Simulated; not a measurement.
# SiGePH (triplet): correlated methods under varied settings at a displaced geometry (v2), part 2 of 2

Gaussian basis; the settings change from run to run. The steps go on from the part before.

### 7 CCSD(T) on ROHF/cc-pVDZ

Contents of in.yaml:

```yaml
crystal:
  periodic: [false, false, false]
  atoms:
    - {symbol: Ge, position_ang: [0.064568, -0.294654, 2.726900]}
    - {symbol: Si, position_ang: [-0.100301, -0.260929, 0.444043]}
    - {symbol: P, position_ang: [-0.023687, -0.410780, -1.639191]}
    - {symbol: H, position_ang: [0.059420, 0.966363, -1.531752]}
basis:
  gaussian: {orbitals: cc-pVDZ, fitting: {mean_field: def2-universal-jkfit}}
magnetization: {spin_polarized: false, initial_magnetization: 2}
correlation: {method: ccsd_t, electrons: valence}
scf: {omitted_lower_state_checks: [cluster_reference]}
```

On the command line:

```sh
$ dft run in.yaml --threads 1 --pin off --events-out ev --progress --plain --max-ram 2393MiB
```

The program printed:

```text
Functional definition: HF
  name "HF"
  cite "Fock, Z. Phys. 61, 126 (1930) doi:10.1007/BF01340294"
  parent pbe
  exchange = exact_x
  correlation = 0
these checks for a lower state are left out or cut short: cluster_reference
540 factors; integrals over basis functions are off by at most 3.5e-1 eV
mean field evaluation 1: about -73619.3898 eV, gradient 1.3e1 eV
mean field evaluation 2: about -73620.0486 eV, gradient 9.7e0 eV
mean field evaluation 4: about -73620.6976 eV, gradient 7.0e-1 eV
mean field evaluation 8: about -73620.7096 eV, gradient 2.9e-6 eV
mean field evaluation 16: about -73620.0284 eV, gradient 2.7e0 eV
mean field -73620.70960684 eV, -2705.5111761420 hartree, gradient 2.9e-6 eV, S^2 2.000000; 3 other end points of the search recorded, 0 dependent functions left out
19 core orbitals not correlated: weight in the atoms' cores, before any rotation towards them, 1.000 or more for the frozen orbitals, at most 0.000 for the correlated occupied ones
reference -73620.70960684 eV, -2705.5111761420 hartree; 13, 11 occupied and 36, 38 virtual orbitals, 540 factors
second order -7.53226664 eV of doubles, -0.06144248 eV of singles
cycle   1  -8.18094550 eV  change   -5.9e-1 eV  update   1.1e-1
cycle   2  -8.50723478 eV  change   -3.3e-1 eV  update   3.9e-2
cycle   3  -8.59685323 eV  change   -9.0e-2 eV  update   2.6e-2
cycle   4  -8.59873593 eV  change   -1.9e-3 eV  update   1.3e-2
cycle   5  -8.60100191 eV  change   -2.3e-3 eV  update   8.3e-3
cycle   6  -8.60399068 eV  change   -3.0e-3 eV  update   4.3e-3
cycle   7  -8.60509407 eV  change   -1.1e-3 eV  update   1.8e-3
cycle   8  -8.60600602 eV  change   -9.1e-4 eV  update   7.1e-4
cycle   9  -8.60603548 eV  change   -2.9e-5 eV  update   3.1e-4
cycle  10  -8.60588691 eV  change    1.5e-4 eV  update   1.5e-4
cycle  11  -8.60594205 eV  change   -5.5e-5 eV  update   7.3e-5
cycle  12  -8.60594310 eV  change   -1.0e-6 eV  update   3.5e-5
cycle  13  -8.60595764 eV  change   -1.5e-5 eV  update   1.8e-5
perturbative correction -0.46793785 eV, -0.0171963989 hartree
Total energy: -73629.78350233 eV, -2705.8446356509 hartree
Checks for a lower state left out: cluster_reference
```

Wall time 26 s (1 thread of Intel Xeon at 2.50GHz, shared host).

From the report: correlation -9.0739 eV; T1 0.027; largest double amplitude 0.08.

### 8 CISD/6-31G

Contents of in.yaml:

```yaml
crystal:
  periodic: [false, false, false]
  atoms:
    - {symbol: Ge, position_ang: [0.064568, -0.294654, 2.726900]}
    - {symbol: Si, position_ang: [-0.100301, -0.260929, 0.444043]}
    - {symbol: P, position_ang: [-0.023687, -0.410780, -1.639191]}
    - {symbol: H, position_ang: [0.059420, 0.966363, -1.531752]}
basis:
  gaussian: {orbitals: 6-31G}
magnetization: {spin_polarized: false, initial_magnetization: 2}
correlation: {active_space: {ras: {orbitals: [6, 2, 25], electrons: 14, max_holes: 2, max_particles: 2}, fixed_orbitals: true}}
scf: {lower_state_search: light}
output: {forces: true}
```

Same command.

The program printed:

```text
Functional definition: HF
  name "HF"
  cite "Fock, Z. Phys. 61, 126 (1930) doi:10.1007/BF01340294"
  parent pbe
  exchange = exact_x
  correlation = 0
562 factors; integrals over basis functions are off by at most 2.3e-4 eV
mean field evaluation 1: about -73608.2580 eV, gradient 1.3e1 eV
mean field evaluation 2: about -73608.2634 eV, gradient 1.3e1 eV
mean field evaluation 4: about -73609.3519 eV, gradient 2.5e0 eV
mean field evaluation 8: about -73609.4476 eV, gradient 2.5e-1 eV
mean field evaluation 16: about -73609.2039 eV, gradient 2.0e0 eV
mean field evaluation 32: about -73608.2842 eV, gradient 1.7e-1 eV
mean field -73609.45473435 eV, -2705.0975672069 hartree, gradient 1.7e-6 eV, S^2 2.000000; 5 other end points of the search recorded, 0 dependent functions left out
reference -73609.45473435 eV, -2705.0975672069 hartree; 32, 30 occupied and 25, 27 virtual orbitals, 562 factors
state -73613.61183898 eV, -2705.2503379844 hartree
the calculation of the forces begins
Total energy: -73613.61183898 eV, -2705.2503379844 hartree
Atom 0 at     0.064568    -0.294654     2.726900 Å, force     0.096879    -0.044635     1.366020 eV/Å
Atom 1 at    -0.100301    -0.260929     0.444043 Å, force    -0.193281    -0.191838     0.613519 eV/Å
Atom 2 at    -0.023687    -0.410780    -1.639191 Å, force    -0.041782    -1.710739    -1.517797 eV/Å
Atom 3 at     0.059420     0.966363    -1.531752 Å, force     0.138183     1.947212    -0.461742 eV/Å
Dipole moment:     0.007814     0.141115     0.212822 e Å
```

Wall time 33 s (1 thread of Intel Xeon at 2.50GHz, shared host).

From the report: 195,939 determinants.

### 9 CCSD(T) on ROHF/cc-pVDZ

Contents of in.yaml:

```yaml
crystal:
  periodic: [false, false, false]
  atoms:
    - {symbol: Ge, position_ang: [0.064568, -0.294654, 2.726900]}
    - {symbol: Si, position_ang: [-0.100301, -0.260929, 0.444043]}
    - {symbol: P, position_ang: [-0.023687, -0.410780, -1.639191]}
    - {symbol: H, position_ang: [0.059420, 0.966363, -1.531752]}
basis:
  gaussian: {orbitals: cc-pVDZ}
magnetization: {spin_polarized: false, initial_magnetization: 2}
correlation: {method: ccsd_t, electrons: outside_noble_gas}
scf: {omitted_lower_state_checks: [cluster_reference]}
```

The command is unchanged.

The program printed:

```text
Functional definition: HF
  name "HF"
  cite "Fock, Z. Phys. 61, 126 (1930) doi:10.1007/BF01340294"
  parent pbe
  exchange = exact_x
  correlation = 0
these checks for a lower state are left out or cut short: cluster_reference
751 factors; integrals over basis functions are off by at most 1.2e-3 eV
mean field evaluation 1: about -73619.3852 eV, gradient 1.3e1 eV
mean field evaluation 2: about -73619.3917 eV, gradient 1.3e1 eV
mean field evaluation 4: about -73620.6175 eV, gradient 2.6e0 eV
mean field evaluation 8: about -73620.7108 eV, gradient 1.6e-1 eV
mean field evaluation 16: about -73618.9073 eV, gradient 1.4e1 eV
mean field evaluation 32: about -73620.5331 eV, gradient 1.5e0 eV
mean field -73620.71219333 eV, -2705.5112711937 hartree, gradient 1.7e-6 eV, S^2 2.000000; 3 other end points of the search recorded, 0 dependent functions left out
24 core orbitals not correlated: weight in the atoms' cores, before any rotation towards them, 1.000 or more for the frozen orbitals, at most 0.000 for the correlated occupied ones
reference -73620.71219333 eV, -2705.5112711937 hartree; 8, 6 occupied and 36, 38 virtual orbitals, 751 factors
second order -7.05530495 eV of doubles, -0.05761308 eV of singles
cycle   1  -7.73378915 eV  change   -6.2e-1 eV  update   1.1e-1
cycle   2  -8.04582468 eV  change   -3.1e-1 eV  update   3.9e-2
cycle   3  -8.13292431 eV  change   -8.7e-2 eV  update   2.6e-2
cycle   4  -8.13662172 eV  change   -3.7e-3 eV  update   1.3e-2
cycle   5  -8.13839220 eV  change   -1.8e-3 eV  update   8.2e-3
cycle   6  -8.14144685 eV  change   -3.1e-3 eV  update   4.3e-3
cycle   7  -8.14266160 eV  change   -1.2e-3 eV  update   1.8e-3
cycle   8  -8.14345890 eV  change   -8.0e-4 eV  update   7.0e-4
cycle   9  -8.14350634 eV  change   -4.7e-5 eV  update   3.0e-4
cycle  10  -8.14337326 eV  change    1.3e-4 eV  update   1.5e-4
cycle  11  -8.14341760 eV  change   -4.4e-5 eV  update   7.0e-5
cycle  12  -8.14342116 eV  change   -3.6e-6 eV  update   3.5e-5
cycle  13  -8.14343393 eV  change   -1.3e-5 eV  update   1.8e-5
cycle  14  -8.14343176 eV  change    2.2e-6 eV  update   1.0e-5
perturbative correction -0.43878201 eV, -0.0161249414 hartree
Total energy: -73629.29440710 eV, -2705.8266617326 hartree
Checks for a lower state left out: cluster_reference
```

It took 16 s on 1 thread of Intel Xeon at 2.50GHz, shared host.

From the report: correlation -8.5822 eV; T1 0.035; largest double amplitude 0.08.

### 10 MP2 on UHF/def2-SVP

Contents of in.yaml:

```yaml
crystal:
  periodic: [false, false, false]
  atoms:
    - {symbol: Ge, position_ang: [0.064568, -0.294654, 2.726900]}
    - {symbol: Si, position_ang: [-0.100301, -0.260929, 0.444043]}
    - {symbol: P, position_ang: [-0.023687, -0.410780, -1.639191]}
    - {symbol: H, position_ang: [0.059420, 0.966363, -1.531752]}
basis:
  gaussian: {orbitals: def2-SVP, fitting: {mean_field: def2-universal-jkfit}}
magnetization: {spin_polarized: true, initial_magnetization: 2}
correlation: {method: mp2, electrons: outside_noble_gas}
scf: {lower_state_search: full}
```

Launched as before.

The program printed:

```text
Functional definition: HF
  name "HF"
  cite "Fock, Z. Phys. 61, 126 (1930) doi:10.1007/BF01340294"
  parent pbe
  exchange = exact_x
  correlation = 0
540 factors; integrals over basis functions are off by at most 3.5e-1 eV
mean field evaluation 1: about -73607.5861 eV, gradient 9.6e0 eV
mean field evaluation 2: about -73608.5640 eV, gradient 5.6e0 eV
mean field evaluation 4: about -73608.9488 eV, gradient 8.0e-1 eV
mean field evaluation 8: about -73609.0055 eV, gradient 3.3e-1 eV
mean field evaluation 16: about -73607.3319 eV, gradient 6.8e0 eV
mean field evaluation 32: about -73609.0043 eV, gradient 4.2e-1 eV
mean field evaluation 64: about -73607.5622 eV, gradient 3.9e0 eV
mean field evaluation 96: about -73592.7502 eV, gradient 1.7e1 eV
mean field evaluation 128: about -73608.8070 eV, gradient 2.5e0 eV
mean field -73609.01213389 eV, -2705.0813019401 hartree, gradient 2.0e-6 eV, S^2 2.198623; 11 other end points of the search recorded, 0 dependent functions left out
24 core orbitals not correlated: weight in the atoms' cores, before any rotation towards them, 1.000 or more for the frozen orbitals, at most 0.000 for the correlated occupied ones
reference -73609.01213389 eV, -2705.0813019401 hartree; 8, 6 occupied and 41, 43 virtual orbitals, 540 factors
second order -6.68028323 eV of doubles, -0.00000000 eV of singles
Total energy: -73615.69241712 eV, -2705.3267978207 hartree
```

Run time: 35 s. Hardware: 1 thread of Intel Xeon at 2.50GHz, shared host.

From the report: ⟨S²⟩ of the determinant 2.199 (pure triplet: 2.00).

### 11 The runs in one table

Where basis and cores are those of an earlier RCCSDT(Q)/cc-pVDZ run (-73629.3892 eV), and the state is the same kind, the miss against it is given. † marks a result that the program doubts.

```csv
level,correlated,functions,energy (eV),from RCCSDT(Q) (meV),time
MP2 on UHF/cc-pVDZ,outside noble gas,68,-73627.6565,1732.7,27 s
CCSD(T) on ROHF/STO-3G,all,37,-72785.6923,,65 s
BCCD on UHF/6-31G †,outside noble gas,57,-73614.0545,,45 s
MP2 on ROHF/cc-pVDZ,outside noble gas,68,-73627.8251,1564.1,3.9 s
BCCD on ROHF/cc-pVDZ,outside noble gas,68,-73628.8361,553.1,10 s
CCSD(T) on ROHF/cc-pVDZ,valence,68,-73629.7835,,26 s
CISD/6-31G,outside noble gas,57,-73613.6118,,33 s
CCSD(T) on ROHF/cc-pVDZ,outside noble gas,68,-73629.2944,94.8,16 s
MP2 on UHF/def2-SVP,outside noble gas,73,-73615.6924,,35 s
```

### 12 Outcome

This closing draws on all 2 parts.

| quantity | value |
| --- | --- |
| runs | 9 |
| quickest | MP2 on ROHF/cc-pVDZ, 3.9 s |
| slowest | CCSD(T) on ROHF/STO-3G, 65 s |

**Reading.** Total energies in different bases, with other cores or another treatment of relativity can't be set against each other. CCSD(T) on ROHF/STO-3G took 17 times as long as MP2 on ROHF/cc-pVDZ; the jobs differ in more than the method. Among the correlated runs with a miss given, it spans +95 to +1733 meV.
